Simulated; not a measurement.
**MnGa4 (Im-3m): the volume at zero pressure**

Where does the pressure of MnGa4 (Im-3m) vanish?

Method: DFT r²SCAN, scalar-relativistic, plane waves, PAW.

## (1) The starting structure

Symmetry: Im-3m, No. 229, cubic system. Conventional cell: a = 5.544 Å, b = 5.544 Å, c = 5.544 Å, α = 90.00°, β = 90.00°, γ = 90.00°. Mn (site symmetry m-3m) has 8 Ga at 2.40 Å as nearest neighbours. Ga (site symmetry -3m) is surrounded by 2 Mn at 2.40 Å.

As a file:

```cif
data_structure
_symmetry_space_group_name_H-M 'Im-3m'
_symmetry_Int_Tables_number 229
_cell_length_a 5.5437
_cell_length_b 5.5437
_cell_length_c 5.5437
_cell_angle_alpha 90.000
_cell_angle_beta 90.000
_cell_angle_gamma 90.000
_cell_volume 170.38
loop_
_atom_site_label
_atom_site_type_symbol
_atom_site_symmetry_multiplicity
_atom_site_Wyckoff_symbol
_atom_site_fract_x
_atom_site_fract_y
_atom_site_fract_z
_atom_site_occupancy
Mn1 Mn 2 a 0.00000 0.00000 0.00000 1
Ga1 Ga 8 c 0.25000 0.25000 0.75000 1
```

The moments start at Mn 3.50 μB.

## (2) First run, at the start cell

input.yaml reads:

```yaml
crystal:
  lattice:
    - [-2.77186439, 2.77186439, 2.77186439]
    - [2.77186439, -2.77186439, 2.77186439]
    - [2.77186439, 2.77186439, -2.77186439]
  atoms:
    - { symbol: Mn, position: [0.0, 0.0, 0.0], spin: 3.5 }
    - { symbol: Ga, position: [0.0, 0.0, 0.5] }
    - { symbol: Ga, position: [0.0, 0.5, 0.0] }
    - { symbol: Ga, position: [0.5, 0.0, 0.0] }
    - { symbol: Ga, position: [0.5, 0.5, 0.5] }
basis:
  ecutwfc: 420
  ecutrho_ratio: 4
kpoints:
  mp_grid: { grid: [6, 6, 6] }
hamiltonian:
  xc: pbe
scf:
  occupations: { method: gaussian, width: 0.05 }
output:
  forces: true
  stress: true
  eigenvalues: true
  populations: true
magnetization:
  spin_polarized: true
```

Command:

```sh
$ dft run input.yaml --threads 2 --pin off --max-ram 5120MiB --backend cpu --events-out ev --progress --plain --runs-dir out
```

What it wrote, cut to the lines that bear on the results:

```text
Warning: RAYON_NUM_THREADS=2 ignored (pool sized by the plan → 2); use --threads N
[...]
Pseudopotentials: kind: paw
Pseudopotential: Mn, paw, valence charge 15, recommended cutoff 420 eV (normal), Mn.paw
Pseudopotential: Ga, paw, valence charge 13, recommended cutoff 420 eV (normal), Ga.paw
Functional definition: PBE
[...]
Crystal: 5 atoms, lattice volume = 85.188 Å³
Basis set: ecut = 420 eV, 1601 PW (Γ), exchange–correlation on 72×72×72 points (8 copies of the dense FFT grid, shifted against one another)
Bands: 43, of which v1, the nominal top of the filled ones, is band 34 counted from 1 (33 counted from 0)
Symmetry: 48 space group operations
Space group: Im-3m (ITA 229), of the structure as read, at distance tolerance 4.4e-5 Å
[...]
  atom   1  Mn    -0.00000000     0.00000000    -0.00000000
  atom   2  Ga     0.00000000    -0.00000000    -0.00000000
  atom   3  Ga     0.00000000    -0.00000000     0.00000000
  atom   4  Ga     0.00000000    -0.00000000    -0.00000000
  atom   5  Ga     0.00000000    -0.00000000     0.00000000
[...]
--- Stress (GPa, compression-positive) ---
        2.673879      -0.000000       0.000000
        0.000000       2.673879       0.000000
       -0.000000      -0.000000       2.673879
  P = ⅓ Tr σ = 2.6739 GPa (26.739 kbar)
--- Band table (eV; the first three rows and the last of 32) ---
[...]
--- Löwdin populations: 5 sites ---
  site symbol       q [e]    m [muB]
     0     Mn     14.5921     0.5906
     1     Ga     13.0687    -0.0359
     2     Ga     13.0687    -0.0359
     3     Ga     13.0687    -0.0359
     4     Ga     13.0687    -0.0359
  spilling = 0.001988 (of n_electrons = 67.000000)
```

Run time: 4.3 s. Hardware: 2 threads of Intel Xeon 6975P-C (Granite Rapids), shared host; peak memory 0.49 GiB.

Result: volume 17.038 Å³/atom, pressure 2.67 GPa, metallic, moments in the atoms' spheres Mn 0.55 μB.

## (3) Next volume, run 2

Edit input.yaml of step 2 so:

```diff
@@ -2,7 +2,7 @@
   lattice:
-    - [-2.77186439, 2.77186439, 2.77186439]
-    - [2.77186439, -2.77186439, 2.77186439]
-    - [2.77186439, 2.77186439, -2.77186439]
+    - [-2.7882377702, 2.7882377702, 2.7882377702]
+    - [2.7882377702, -2.7882377702, 2.7882377702]
+    - [2.7882377702, 2.7882377702, -2.7882377702]
   atoms:
-    - { symbol: Mn, position: [0.0, 0.0, 0.0], spin: 3.5 }
+    - { symbol: Mn, position: [0.0, 0.0, 0.0], spin: 0.61 }
     - { symbol: Ga, position: [0.0, 0.0, 0.5] }
```

Command:

```sh
$ dft run input.yaml --threads 2 --pin off --max-ram 5120MiB --backend cpu --events-out ev --progress --plain --runs-dir out
```

What it wrote, cut to the lines that bear on the results:

```text
Warning: RAYON_NUM_THREADS=2 ignored (pool sized by the plan → 2); use --threads N
[...]
[... 4 set-up lines as earlier in the session ...]
[...]
Crystal: 5 atoms, lattice volume = 86.706 Å³
[...]
        0.911257      -0.000000      -0.000000
       -0.000000       0.911257       0.000000
        0.000000       0.000000       0.911257
  P = ⅓ Tr σ = 0.9113 GPa (9.113 kbar)
--- Band table (eV; the first three rows and the last of 32) ---
[...]
--- Löwdin populations: 5 sites ---
  site symbol       q [e]    m [muB]
     0     Mn     14.5794     0.6182
     1     Ga     13.0721    -0.0386
     2     Ga     13.0721    -0.0386
     3     Ga     13.0721    -0.0386
     4     Ga     13.0721    -0.0386
  spilling = 0.001976 (of n_electrons = 67.000000)
```

Wall time 3.3 s (2 threads of Intel Xeon 6975P-C (Granite Rapids), shared host); peak memory 0.49 GiB.

Read off: volume 17.341 Å³/atom, pressure 0.91 GPa, no gap, moments in the atoms' spheres Mn 0.58 μB.

## (4) A new volume, run 3

Edit input.yaml of step 3 so:

```diff
@@ -2,7 +2,7 @@
   lattice:
-    - [-2.7882377702, 2.7882377702, 2.7882377702]
-    - [2.7882377702, -2.7882377702, 2.7882377702]
-    - [2.7882377702, 2.7882377702, -2.7882377702]
+    - [-2.7972834729, 2.7972834729, 2.7972834729]
+    - [2.7972834729, -2.7972834729, 2.7972834729]
+    - [2.7972834729, 2.7972834729, -2.7972834729]
   atoms:
-    - { symbol: Mn, position: [0.0, 0.0, 0.0], spin: 0.61 }
+    - { symbol: Mn, position: [0.0, 0.0, 0.0], spin: 0.64 }
     - { symbol: Ga, position: [0.0, 0.0, 0.5] }
```

Command:

```sh
$ dft run input.yaml --threads 2 --pin off --max-ram 5120MiB --backend cpu --events-out ev --progress --plain --runs-dir out
```

What it wrote, cut to the lines that bear on the results:

```text
Warning: RAYON_NUM_THREADS=2 ignored (pool sized by the plan → 2); use --threads N
[...]
[... 4 set-up lines as earlier in the session ...]
[...]
Crystal: 5 atoms, lattice volume = 87.553 Å³
[...]
        0.004547      -0.000000       0.000000
       -0.000000       0.004547       0.000000
        0.000000      -0.000000       0.004547
  P = ⅓ Tr σ = 0.0045 GPa (0.045 kbar)
--- Band table (eV; the first three rows and the last of 32) ---
[...]
--- Löwdin populations: 5 sites ---
  site symbol       q [e]    m [muB]
     0     Mn     14.5720     0.6368
     1     Ga     13.0740    -0.0400
     2     Ga     13.0740    -0.0400
     3     Ga     13.0740    -0.0400
     4     Ga     13.0740    -0.0400
  spilling = 0.001969 (of n_electrons = 67.000000)
```

Wall time 4 s (2 threads of Intel Xeon 6975P-C (Granite Rapids), shared host); peak memory 0.49 GiB.

In short: volume 17.511 Å³/atom, pressure 0.00 GPa, a metal on this mesh, moments in the atoms' spheres Mn 0.60 μB.

## (5) Another level, run 4

Edit input.yaml of step 4 so:

```diff
@@ -6,3 +6,3 @@
   atoms:
-    - { symbol: Mn, position: [0.0, 0.0, 0.0], spin: 0.64 }
+    - { symbol: Mn, position: [0.0, 0.0, 0.0], spin: 3.5 }
     - { symbol: Ga, position: [0.0, 0.0, 0.5] }
@@ -12,8 +12,8 @@
 basis:
-  ecutwfc: 420
+  ecutwfc: 500
   ecutrho_ratio: 4
 kpoints:
-  mp_grid: { grid: [6, 6, 6] }
+  mp_grid: { grid: [10, 10, 10] }
 hamiltonian:
-  xc: pbe
+  xc: r2scan
 scf:
```

Command:

```sh
$ dft run input.yaml --threads 2 --pin off --max-ram 5120MiB --backend cpu --events-out ev --progress --plain --runs-dir out
```

What it wrote:

```text
Warning: RAYON_NUM_THREADS=2 ignored (pool sized by the plan → 2); use --threads N
Engine: dft, x86_64-unknown-linux-gnu
[... 1 set-up line as earlier in the session ...]
Pseudopotential: Mn, paw, valence charge 15, recommended cutoff 500 eV (meta_gga), Mn.paw
Pseudopotential: Ga, paw, valence charge 13, recommended cutoff 500 eV (meta_gga), Ga.paw
Functional definition: r2SCAN
  parameter k0 = 0.174
  parameter k1 = 0.065
  parameter a1 = 4.9479
  exchange = r2scan_x(k0 = k0, k1 = k1, a1 = a1)
  correlation = r2scan_c
Crystal: 5 atoms, lattice volume = 87.553 Å³
Basis set: ecut = 500 eV, 2243 PW (Γ), exchange–correlation on 144×144×144 points (64 copies of the dense FFT grid, shifted against one another)
Bands: 43, of which v1, the nominal top of the filled ones, is band 34 counted from 1 (33 counted from 0)
[... 2 set-up lines as earlier in the session ...]
Magnetic group: BNS 229.140 (UNI 1642), of the structure as read, at distance tolerance 4.4e-5 Å
k-points: 47 of 1000
Non-local potential: Mn, projectors of the file, l = 0: 3, l = 1: 2, l = 2: 3, l = 3: 1
Non-local potential: Ga, projectors of the file, l = 0: 2, l = 1: 2, l = 2: 3, l = 3: 1
PAW form: soft (Blöchl's): semilocal exchange-correlation on the pseudo side does not see the compensation charge
PAW frozen core: Mn, regenerated for the run's functional (the file was generated under x = pbe(κ = 0.804, μ = 0.2195149727645171), c = pbe(β = 0.06672455060314922))
PAW frozen core: Ga, regenerated for the run's functional (the file was generated under x = pbe(κ = 0.804, μ = 0.2195149727645171), c = pbe(β = 0.06672455060314922))
PAW one-centre angular grid: Mn, 590 points (default); XC on 160 Gauss nodes
PAW one-centre angular grid: Ga, 590 points (default); XC on 160 Gauss nodes
Initial density: superposition of atomic densities (chi_scale 0.1, normalization cell)
Starting moments: Σ|m| = 3.5 μB on 1 of 5 sites
Initial wavefunctions: pseudopotential atomic-orbital guess
Functional: x = r2scan, c = r2scan; τ floored in thin density (d = 2e-4 eV/Å³)
iter 1 solved again at ethr=3.04e-3 eV; its pass at ethr=3.10e-3 eV (dr2=2.03e0 eV) is discarded
SCF iter   1: F=—  HF=-19063.857972 eV  |F-HF|=—  |Δ(HF+E_count)|=         —  Δρ=2.91e-2 (↑2.56e-2 ↓2.91e-2)  dr2=2.24e0  dr2_τ=1.86e-2  dr2_m=2.93e-1  M=2.097 μB ∫|m|=3.498 μB  β_m=0.75  ethr=3.04e-3  ⟨swp⟩=2.5  Hψ=20578  notcnv=0
Mixer restart at iter 1: flushing history
preconditioner: auto → Kerker (q_TF=auto, 2.609 Å⁻¹)  [metal: Δε(μ)=0.015 eV  Ē_g=15.602 eV  σ=0.050 eV  W_gap=0.16  n_scr=18 (ndim 8)  ℏωp=30.5 eV  f_vac=0.000  D(μ)=2.94/eV (n_scr^D=18)]
spin=Collinear: Kerker preconditioning applied to the charge; magnetization (m = ρ↑ − ρ↓) channel mixes plain (no charge-response kernel on spin).
SCF iter   2: F=—  HF=-19064.262382 eV  |F-HF|=—  |Δ(HF+E_count)|=   4.04e-1  Δρ=1.96e-2 (↑1.47e-2 ↓1.96e-2)  dr2=1.83e0  dr2_τ=1.86e-3  dr2_m=3.12e-2  M=1.930 μB ∫|m|=3.552 μB  β_m=1.00  ethr=3.04e-3  ⟨swp⟩=2.8  Hψ=6137  notcnv=0  defer=219  κ⁻¹=1.0e0(r=1)
SCF iter   3: F=—  HF=-19065.012943 eV  |F-HF|=—  |Δ(HF+E_count)|=   7.51e-1  Δρ=1.68e-2 (↑1.13e-2 ↓1.68e-2)  dr2=1.53e0  dr2_τ=1.19e-3  dr2_m=2.30e-2  M=1.711 μB ∫|m|=3.452 μB  β_m=0.98  ethr=2.72e-3  ⟨swp⟩=2.0  Hψ=5302  notcnv=0  defer=321  κ⁻¹=1.5e-1(r=2)
SCF iter   4: F=—  HF=-19065.400123 eV  |F-HF|=—  |Δ(HF+E_count)|=   3.87e-1  Δρ=1.06e-2 (↑8.63e-3 ↓1.06e-2)  dr2=6.15e-1  dr2_τ=4.52e-4  dr2_m=3.01e-2  M=1.347 μB ∫|m|=3.166 μB  β_m=1.00  ethr=2.28e-3  ⟨swp⟩=2.8  Hψ=5452  notcnv=0  defer=319  κ⁻¹=1.1e-1(r=3)
SCF iter   5: F=—  HF=-19064.984508 eV  |F-HF|=—  |Δ(HF+E_count)|=   4.16e-1  Δρ=8.18e-3 (↑8.18e-3 ↓5.69e-3)  dr2=9.72e-2  dr2_τ=1.53e-3  dr2_m=7.02e-3  M=1.002 μB ∫|m|=2.719 μB  β_m=0.38  ethr=9.18e-4  ⟨swp⟩=2.5  Hψ=6205  notcnv=0  defer=322  κ⁻¹=5.2e-3(r=4)
SCF iter   6: F=—  HF=-19065.407385 eV  |F-HF|=—  |Δ(HF+E_count)|=         —  Δρ=1.45e-2 (↑1.45e-2 ↓4.90e-3)  dr2=9.88e-2  dr2_τ=1.08e-3  dr2_m=6.62e-2  M=0.895 μB ∫|m|=2.188 μB  β_m=1.00  ethr=1.45e-4  ⟨swp⟩=3.0  Hψ=8461  notcnv=0  defer=322
Mixer restart at iter 6: flushing history
SCF iter   7: F=—  HF=-19065.483471 eV  |F-HF|=—  |Δ(HF+E_count)|=   7.61e-2  Δρ=8.21e-3 (↑8.21e-3 ↓2.57e-3)  dr2=5.68e-2  dr2_τ=5.77e-4  dr2_m=1.44e-2  M=0.898 μB ∫|m|=1.969 μB  β_m=1.00  ethr=1.45e-4  ⟨swp⟩=2.2  Hψ=4876  notcnv=0  defer=322  κ⁻¹=1.0e0(r=1)
[... 5 lines left out ...]
SCF iter  13: F=—  HF=-19065.612910 eV  |F-HF|=—  |Δ(HF+E_count)|=   5.23e-5  Δρ=5.04e-4 (↑5.04e-4 ↓1.25e-4)  dr2=3.58e-4  dr2_τ=1.79e-6  dr2_m=3.80e-5  M=0.883 μB ∫|m|=1.631 μB  β_m=1.00  ethr=7.75e-7  ⟨swp⟩=2.1  Hψ=7462  notcnv=0  defer=330  κ⁻¹=4.3e-7(r=7)
SCF iter  14: F=—  HF=-19065.613069 eV  |F-HF|=—  |Δ(HF+E_count)|=   1.59e-4  Δρ=2.42e-4 (↑2.42e-4 ↓1.07e-4)  dr2=8.57e-5  dr2_τ=3.43e-7  dr2_m=6.99e-6  M=0.883 μB ∫|m|=1.634 μB  β_m=1.00  ethr=5.34e-7  ⟨swp⟩=1.9  Hψ=4617  notcnv=0  defer=330  κ⁻¹=4.3e-7(r=8)
SCF iter  15: F=—  HF=-19065.613378 eV  |F-HF|=—  |Δ(HF+E_count)|=   3.09e-4  Δρ=5.55e-5 (↑4.88e-5 ↓5.55e-5)  dr2=3.77e-6  dr2_τ=7.06e-8  dr2_m=2.65e-7  M=0.883 μB ∫|m|=1.638 μB  β_m=1.00  ethr=1.28e-7  ⟨swp⟩=2.1  Hψ=7238  notcnv=0  defer=330  κ⁻¹=7.6e-7(r=8)
SCF iter  16: F=—  HF=-19065.613458 eV  |F-HF|=—  |Δ(HF+E_count)|=   8.05e-5  Δρ=4.28e-5 (↑3.37e-5 ↓4.28e-5)  dr2=3.94e-6  dr2_τ=1.62e-8  dr2_m=6.66e-8  M=0.883 μB ∫|m|=1.637 μB  β_m=1.00  ethr=5.62e-9  ⟨swp⟩=2.8  Hψ=8352  notcnv=0  defer=330  κ⁻¹=3.8e-6(r=8)
SCF iter  17: F=—  HF=-19065.613477 eV  |F-HF|=—  |Δ(HF+E_count)|=   1.90e-5  Δρ=1.50e-5 (↑1.50e-5 ↓9.69e-6)  dr2=1.46e-7  dr2_τ=2.43e-9  dr2_m=5.96e-8  M=0.884 μB ∫|m|=1.637 μB  β_m=1.00  ethr=5.62e-9  ⟨swp⟩=2.2  Hψ=7245  notcnv=0  defer=330  κ⁻¹=1.2e-5(r=8)
SCF iter  18: F=—  HF=-19065.613476 eV  |F-HF|=—  |Δ(HF+E_count)|=   1.17e-6  Δρ=9.56e-6 (↑9.56e-6 ↓7.03e-6)  dr2=4.93e-8  dr2_τ=1.83e-9  dr2_m=3.46e-8  M=0.884 μB ∫|m|=1.638 μB  β_m=1.00  ethr=2.18e-10  ⟨swp⟩=2.0  Hψ=7212  notcnv=0  defer=330  κ⁻¹=9.5e-6(r=8)
SCF iter  19: F=—  HF=-19065.613476 eV  |F-HF|=—  |Δ(HF+E_count)|=   2.60e-7  Δρ=5.82e-6 (↑5.82e-6 ↓2.92e-6)  dr2=5.29e-8  dr2_τ=2.90e-10  dr2_m=4.56e-9  M=0.884 μB ∫|m|=1.639 μB  β_m=1.00  ethr=7.36e-11  ⟨swp⟩=3.0  Hψ=7638  notcnv=0  defer=330  κ⁻¹=7.3e-6(r=8)
SCF iter  20: F=—  HF=-19065.613476 eV  |F-HF|=—  |Δ(HF+E_count)|=   3.08e-7  Δρ=2.53e-6 (↑2.35e-6 ↓2.53e-6)  dr2=1.37e-8  dr2_τ=1.01e-10  dr2_m=1.36e-10  M=0.884 μB ∫|m|=1.639 μB  β_m=1.00  ethr=7.36e-11  ⟨swp⟩=2.1  Hψ=7234  notcnv=0  defer=330  κ⁻¹=1.3e-6(r=8)
SCF iter  21: F=—  HF=-19065.613476 eV  |F-HF|=—  |Δ(HF+E_count)|=   3.87e-9  Δρ=2.28e-6 (↑1.51e-6 ↓2.28e-6)  dr2=1.03e-8  dr2_τ=7.96e-11  dr2_m=7.13e-10  M=0.884 μB ∫|m|=1.639 μB  β_m=1.00  ethr=2.04e-11  ⟨swp⟩=2.4  Hψ=7299  notcnv=0  defer=330  κ⁻¹=3.7e-6(r=8)
SCF iter  22: F=-19065.613476 eV  HF=-19065.613476 eV  |F-HF|=7.24e-9  |Δ(HF+E_count)|=   1.62e-8  Δρ=1.85e-6 (↑1.85e-6 ↓1.28e-6)  dr2=1.00e-8  dr2_τ=1.74e-11  dr2_m=8.83e-11  M=0.884 μB ∫|m|=1.639 μB  ethr=1.54e-11  ⟨swp⟩=7.9  Hψ=17419  notcnv=0
SCF 1 converged in 22 iterations: F = -19065.613476 eV  dr2 = 1.00e-8
this state was not tested for a lower state beside it, because the mixer in use, unlike msr1, does not test its closes by its own steps (another_mixer; see scf.mixing.algorithm and scf.lower_state_search)
SCF converged after 22 iterations
Magnetization: 0.8837 μB (33.9418 up, 33.0582 down)
Absolute magnetization: 1.6309 μB (∫|ρ↑−ρ↓|, with the PAW one-centre terms)
Spin contamination: 0.1766 ħ² per cell (⟨S²⟩ above its minimum at these occupations)
Per-site moments (μB) at R_I (Å): [(1.2120881276330782, 0.9992889015110756), (-0.03721299970983526, 0.9992889015110756), (-0.037212999709835104, 0.9992889015110756), (-0.03721299970983519, 0.9992889015110756), (-0.03721299970983536, 0.9992889015110756)]
Free energy (F): -19065.613476 eV
Harris-Foulkes:  -19065.613476 eV  (|F-HF|=7.24e-9)
Internal energy: -19065.611458 eV  (E = F + TS)
E sigma→0 (E₀):  -19065.612467 eV
Entropy (-TS):   -0.002018 eV (-0.404 meV/atom)
Fermi energy:    10.604657 eV
--- Per-component energies (eV) ---
  E_band       = -444.477125
  E_kinetic    = 769.842432
  E_local      = -9821.349431  (includes V_loc(G=0)·N_el)
  E_nonlocal   = 1938.916400
  E_hartree    = 4521.285311
  E_xc         = -361.924056
  E_vxc        = -404.231941  (∫ρ·V_xc dr)
  E_paw        = -9314.021747  (= ΣΔE_a)
  E_vpaw       = -1994.631193  (= ΣTr[D̂ρ^β])
  E_aug_tail   = -0.000168  (compensation charges beyond the density's cutoff)
  E_vtau       = 24.400201  (kinetic-family band-sum trace: ∫τ·v_τ [+ j·A + Jᵃ·Aᵃ] dr)
  E_ewald      = -6795.464876
  E_core_change = -2.895323  (= ΣΔE_core)
  E_smearing   = -0.002018  (= −TS)
  E_closure    = -0.000000  (closes the sum)
  Σ components = -19065.613476   (vs F -19065.613476, Δ=0.00e0)
--- Forces (eV/Å), atoms counted from 1 ---
  atom   1  Mn    -0.00000000     0.00000000    -0.00000000
  atom   2  Ga     0.00000000     0.00000000    -0.00000000
  atom   3  Ga     0.00000000    -0.00000000     0.00000000
  atom   4  Ga     0.00000000    -0.00000000    -0.00000000
  atom   5  Ga     0.00000000    -0.00000000     0.00000000
  max |Σ_I F_I| component: 3.44e-29 eV/Å
--- Stress (GPa, compression-positive) ---
       -2.388402       0.000000       0.000000
        0.000000      -2.388402      -0.000000
        0.000000      -0.000000      -2.388402
  P = ⅓ Tr σ = -2.3884 GPa (-23.884 kbar)
--- Band table (eV; the first three rows and the last of 94) ---
  k-point 0 ↑: bands = ["-72.3672", "-39.8787", "-39.8787", "-39.8787", "-5.0753", "-5.0753", "-4.9787", "-4.9714", "-4.9714", "-4.9090", "-4.9090", "-4.9090", "-4.7528", "-4.7528", "-4.7528", "-4.7497", "-4.7497", "-4.7497", "-4.6227", "-4.6227", "-4.6227", "-4.4799", "-4.4799", "-4.4799", "-0.6218", "6.4801", "6.4801", "6.4801", "8.5684", "8.5684", "8.7139", "8.7139", "8.7139", "9.6472", "9.6472", "9.6472", "11.9222", "11.9222", "11.9222", "14.4353", "15.3463", "15.3463", "18.6694"]
[... 3 lines left out ...]
--- Löwdin populations: 5 sites ---
  site symbol       q [e]    m [muB]
     0     Mn     14.5021     1.2840
     1     Ga     13.0907    -0.0959
     2     Ga     13.0907    -0.0959
     3     Ga     13.0907    -0.0959
     4     Ga     13.0907    -0.0959
  spilling = 0.002018 (of n_electrons = 67.000000)
```

Wall time 27 s (2 threads of Intel Xeon 6975P-C (Granite Rapids), shared host); peak memory 0.85 GiB.

In short: volume 17.511 Å³/atom, pressure -2.39 GPa, no gap, moments in the atoms' spheres Mn 1.21 μB.

[end of part 1 of 3]
